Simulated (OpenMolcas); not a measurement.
# Pr³⁺ among point charges: CASSCF levels and susceptibility

How does a field of 7 point charges split the states of Pr³⁺, and what χT follows?

Program: OpenMolcas 26.06. Level of theory: state-averaged CASSCF, spin-orbit coupling by RASSI with atomic mean-field integrals. These are calculated values, not measurements, unless marked.

**1. What is computed**

| Property | Result |
| --- | --- |
| Species | Pr³⁺ (praseodymium, Z = 59, 56 electrons) |
| Basis | ANO-RCC-VTZP [8s7p5d3f2g1h], 104 functions |
| Scalar Hamiltonian | DKH2, point nucleus |
| Inactive shells | 1s 2s 2p 3s 3p 3d 4s 4p 4d 5s 5p |
| Active space | 2 electrons in 7 orbitals (4f) |
| Some configurations of this space | 4f² |
| Orbitals | optimised for the highest spin of each parity, averaged over all roots |

Outer shells as boxes (Hund's rule):

4f2
```
4f [↑ ][↑ ][  ][  ][  ][  ][  ]
```

The ion sits among 7 point charges of -1.5 e arranged as a pentagonal bipyramid (D5h), 2.45 Å from the ion, with the axial distance 2.671 Å.

Each step is its own input file, run in one work folder so that later steps find the files of earlier ones. Labels, J, g values, rates, χT and fits are worked out afterwards by a script from the matrices that RASSI stores.

**2. GATEWAY and SEWARD: basis and integrals**

Input file a.inp:

```
&GATEWAY
Coord
1

Pr 0.0 0.0 0.0
Basis=ANO-RCC-VTZP
Group=NoSym
NoMove
AngMom=0.0 0.0 0.0
AMFI
XField
7 Angstrom 0
2.450000 0.000000 0.000000 -1.500000
0.757092 2.330088 0.000000 -1.500000
-1.982092 1.440074 0.000000 -1.500000
-1.982092 -1.440074 0.000000 -1.500000
0.757092 -2.330088 0.000000 -1.500000
0.000000 0.000000 2.670500 -1.500000
0.000000 0.000000 -2.670500 -1.500000
&SEWARD
```

Started as:

```bash
$ OMP_NUM_THREADS=1 MOLCAS_MEM=2252 MOLCAS_PROJECT=a pymolcas a.inp > a.log
```

The program printed:

```text
Basis set label: PR.ANO-RCC...8S7P5D3F2G1H.

      Electronic valence basis set:
      ------------------
      Associated Effective Charge  59.000000 au
      Associated Actual Charge     59.000000 au
      Nuclear Model: Point charge

      Shell  nPrim  nBasis  Cartesian Spherical Contaminant
         s      25       8        X
         p      22       7        X
         d      15       5                 X
         f      11       3                 X
         g       4       2                 X
         h       2       1                 X
                  Relativistic Douglas-Kroll-Hess integrals:
                    - DKH order of Hamiltonian: 2
                    - DKH order of Properties : 0
                  Atomic mean-field integrals
```

**3. CASSCF: triplets, 21 roots**

Input file a.inp:

```
&RASSCF
FileOrb=start.orb
Symmetry=1
Spin=3
nActEl=2 0 0
Inactive=27
Ras2=7
CIRoot=21 21 1
SDav=21
CIMx=300
Iter=120 100
PrWF=0.3
OrbListing=Nothing
MaxOrb=0
>>> COPY $Project.JobIph JOB001
```

start.orb holds the contracted functions of the basis, ordered by shell, or the orbitals of the step before.

The program printed (excerpt; [...] marks lines left out):

```text
[...]
      Number of active orbitals                  7
[...]
      Spin quantum number                      1.0
[...]
      Active orbitals                            7
[...]
      Number of CSFs                            21
      Number of root(s) required                21
[...]
      Convergence after 10 iterations
[...]
      Natural orbitals and occupation numbers for root  1
      sym 1:   0.014537   0.633670   0.633670  -0.000000   0.351793   0.351793   0.014537
      Natural orbitals and occupation numbers for root  2
      sym 1:   0.615376   0.366016   0.018609   0.366016   0.018609   0.615376  -0.000000
      Natural orbitals and occupation numbers for root  3
      sym 1:  -0.000000   0.018609   0.366015   0.366015   0.018609   0.615376   0.615376
::    RASSCF root number  1 Total energy:  -9235.13616197
::    RASSCF root number  2 Total energy:  -9235.13573184
::    RASSCF root number  3 Total energy:  -9235.13573184
[...]
::    RASSCF root number 18 Total energy:  -9235.10493849
::    RASSCF root number 19 Total energy:  -9235.00820222
::    RASSCF root number 20 Total energy:  -9235.00820222
::    RASSCF root number 21 Total energy:  -9235.00143255
```

**4. CASSCF: singlets, 28 roots**

Input file a.inp:

```
&RASSCF
FileOrb=start.orb
Symmetry=1
Spin=1
nActEl=2 0 0
Inactive=27
Ras2=7
CIRoot=28 28 1
SDav=28
CIMx=300
Iter=120 100
PrWF=0.3
OrbListing=Nothing
MaxOrb=0
CIOnly
>>> COPY $Project.JobIph JOB002
```

The program printed (excerpt; [...] marks lines left out):

```text
[...]
      Number of active orbitals                  7
[...]
      Spin quantum number                      0.0
[...]
      Active orbitals                            7
[...]
      Number of CSFs                            28
      Number of root(s) required                28
[...]
      Natural orbitals and occupation numbers for root  1
      sym 1:   0.093298   0.640934   0.015527   0.500480   0.015527   0.640934   0.093298
      Natural orbitals and occupation numbers for root  2
      sym 1:   0.395067   0.395067  -0.000000   0.067587   0.537347   0.537347   0.067587
      Natural orbitals and occupation numbers for root  3
      sym 1:   0.067587   0.395067   0.537347   0.067587   0.000000   0.537347   0.395067
::    RASSCF root number  1 Total energy:  -9235.10393510
::    RASSCF root number  2 Total energy:  -9235.10334290
::    RASSCF root number  3 Total energy:  -9235.10334290
[...]
::    RASSCF root number 25 Total energy:  -9235.01413146
::    RASSCF root number 26 Total energy:  -9235.00821822
::    RASSCF root number 27 Total energy:  -9235.00821822
::    RASSCF root number 28 Total energy:  -9234.84971123
```

CIOnly: the orbitals of an earlier block are kept, and only the CI is solved.

**5. RASSI: spin-orbit coupling between the states**

Input file a.inp:

```
&RASSI
NrOfJobIphs=2 21 27
1 2 3 4 5 6 7 8 9 10 11 12 13 14 15 16 17 18 19 20 21
1 2 3 4 5 6 7 8 9 10 11 12 13 14 15 16 17 18 19 20 21 22 23 24 25 26 27
IphNames
JOB001
JOB002
EJob
SpinOrbit
DIPRint=1.0
SOCoupling=1000.0
Subsets=2
Property=9
'ANGMOM' 1 'ANGMOM' 2 'ANGMOM' 3 'MLTPL  1' 1 'MLTPL  1' 2 'MLTPL  1' 3
'AMFI' 1 'AMFI' 2 'AMFI' 3
SOProperty=3
'ANGMOM' 1 'ANGMOM' 2 'ANGMOM' 3
```

The program printed (excerpt; [...] marks lines left out):

```text
SPIN-FREE ENERGIES:
  (Shifted by EMIN (a.u.) =      -9235.1361619740)
 SF State       Relative EMIN(au)   Rel lowest level(eV)    D:o, cm**(-1)      L_eff
     1             0.0000000000        0.0000000000              0.0000         5.0
     2             0.0004301377        0.0117046419             94.4043         5.0
     3             0.0004301387        0.0117046705             94.4045         5.0
     4             0.0016312526        0.0443886439            358.0186         5.0
     5             0.0016312526        0.0443886439            358.0186         5.0
     6             0.0033927368        0.0923210721            744.6197         5.0
     7             0.0033927368        0.0923210721            744.6197         5.0
     8             0.0052905799        0.1439640140           1161.1481         5.0
     9             0.0052905799        0.1439640140           1161.1481         5.0
    10             0.0055123916        0.1499998174           1209.8301         5.0
[...]
Eigenvalues of complex Hamiltonian:
   -----------------------------------
  (Shifted by EMIN (a.u.) =      -9235.1361619740)
 SO State       Relative EMIN(au)   Rel lowest level(eV)    D:o, cm**(-1)     J-value
     1            -0.0119667809        0.0000000000              0.0000         4.0
     2            -0.0114248497        0.0147466981            118.9401         3.9
     3            -0.0114248487        0.0147467256            118.9404         3.9
     4            -0.0099199091        0.0556982188            449.2364         3.5
     5            -0.0099199091        0.0556982193            449.2364         3.5
     6            -0.0078459235        0.1121342413            904.4236         2.9
     7            -0.0078459235        0.1121342418            904.4237         2.9
     8            -0.0069123034        0.1375393401           1109.3296         1.6
     9            -0.0069123034        0.1375393401           1109.3296         1.6
    10            -0.0014233634        0.2869010048           2314.0127         5.0
    11            -0.0010714814        0.2964762028           2391.2418         4.9
[...]
```

Time for these steps: 19 s (1 thread, shared host).

States without spin-orbit coupling:

| state | degeneracy | E (cm-1) | free-ion L (%) |
| --- | --- | --- | --- |
| triplet | 1 | 0 | H (100) |
| triplet | 2 | 94 | H (100) |
| triplet | 2 | 358 | H (99) |
| triplet | 2 | 745 | H (99) |
| triplet | 2 | 1161 | H (100) |
| triplet | 2 | 1210 | H (100) |
| triplet | 2 | 6459 | F (99) |
| triplet | 1 | 6615 | F (99) |
| triplet | 2 | 6741 | F (100) |
| triplet | 2 | 6853 | F (99) |
| singlet | 1 | 7073 | G (100) |
| singlet | 2 | 7203 | G (100) |
| singlet | 2 | 7493 | G (100) |
| singlet | 2 | 7565 | G (100) |
| singlet | 2 | 7721 | G (100) |
| singlet | 2 | 21422 | D (100) |
| singlet | 2 | 21730 | D (100) |
| singlet | 1 | 22418 | D (99) |
| singlet | 1 | 25466 | I (100) |
| singlet | 2 | 25475 | I (100) |
| singlet | 2 | 25532 | I (100) |
| singlet | 2 | 25700 | I (100) |
| singlet | 2 | 26076 | I (100) |
| singlet | 1 | 26781 | I (100) |

With spin-orbit coupling:

```csv
E (cm-1),Degeneracy,2S+1,J,abs mJ (%),g
0.0,1,3,4.00,0 (100),
118.9,2,3,4.00,1 (100),0.00 0.00 1.78
449.2,2,3,4.00,2 (100),0.00 0.00 3.51
904.4,2,3,4.01,3 (100),0.00 0.00 5.12
1109,2,3,4.00,4 (100),0.00 0.00 6.49
2314,1,3,4.99,0 (100),
2391,2,3,4.99,1 (100),0.00 0.00 2.02
2613,2,3,4.98,2 (100),0.00 0.00 4.05
2936,2,3,4.99,3 (100),0.00 0.00 6.15
3251,2,3,5.00,4 (100),0.00 0.00 8.38
3423,2,3,5.00,5 (100),0.00 0.00 10.34
4659,1,3,5.99,0 (100),
4724,2,3,5.99,1 (100),0.00 0.00 2.21
4907,2,3,5.97,2 (100),0.00 0.00 4.46
5183,2,3,5.96,3 (100),0.00 0.00 6.76
5508,2,3,5.97,4 (100),0.00 0.00 9.16
5801,2,3,6.00,5 (100),0.00 0.00 11.66
5842,2,3,6.00,6 (100),0.00 0.00 14.00
7299,2,3,2.04,2 (100),0.00 0.00 2.49
7450,1,3,2.01,0 (100),
7523,2,3,2.02,1 (100),0.00 0.00 1.52
8664,1,1,4.00,0 (100),
8702,2,3,3.22,3 (100),0.00 0.00 6.07
8736,2,1,3.94,1 (100),0.00 0.00 2.60
```

The table of states holds 24 of 28 computed; the rest, higher up, is left out. Principal g values are given for doublets only; a zero marks a field direction without first-order Zeeman splitting.

Powder χT (cm³ K/mol): 0.04 at 2 K, 0.09 at 5 K, 0.18 at 10 K, 0.37 at 20 K, 0.85 at 50 K, 1.21 at 100 K, 1.35 at 150 K, 1.42 at 200 K, 1.47 at 250 K, 1.50 at 300 K.

Stevens parameters of the J = 4 multiplet, 1109 cm⁻¹ wide (cm⁻¹): B20 = 2.293e+01, B40 = -1.221e-01, B60 = -7.502e-04.

Orbitals of the lowest block (energies include the constant potential of the surroundings):

| shell | space | energy (hartree) | mean occupation | ⟨r²⟩ (bohr²) |
| --- | --- | --- | --- | --- |
| 1s | inactive | -1547.9008 | 2.000 | 0.000755 |
| 2s | inactive | -252.3003 | 2.000 | 0.0124 |
| 2p | inactive | -225.7776 | 6.000 | 0.00995 |
| 3s | inactive | -55.3551 | 2.000 | 0.0840 |
| 3p | inactive | -46.7181 | 6.000 | 0.0840 |
| 3d | inactive | -34.4179 | 10.000 | 0.0717 |
| 4s | inactive | -10.8923 | 2.000 | 0.435 |
| 4p | inactive | -7.9509 | 6.000 | 0.490 |
| 4d | inactive | -3.5801 | 10.000 | 0.607 |
| 4f | RAS2 |  | 2.000 | 1.21 |
| 5s | inactive | -0.5741 | 2.000 | 2.49 |
| 5p | inactive | 0.2685 | 6.000 | 3.23 |

**6. Summary of results**

| quantity | value |
| --- | --- |
| method | CASSCF |
| spin-free ground state | triplet, 1-fold in its orbital part |
| first state of the same spin within the active space | triplet at 94.4 cm⁻¹ |
| lowest level | 1-fold |
| next level | 118.9 cm⁻¹ |
| χT at 300 K | 1.50 cm³ K/mol |
| effective moment at 300 K | 3.47 μB |

The spin-free ground state (triplet) comes to 100 % from free-ion H terms and keeps the highest spin of the shell. The singlets rest on orbitals optimised for another spin in at least one step, which raises them against the optimised states. Not all states of the active space went into the spin-orbit step. This is an electrostatic model: the charges have no orbitals.

Timing: the OpenMolcas run behind this took 19 s on one thread (processor not recorded).
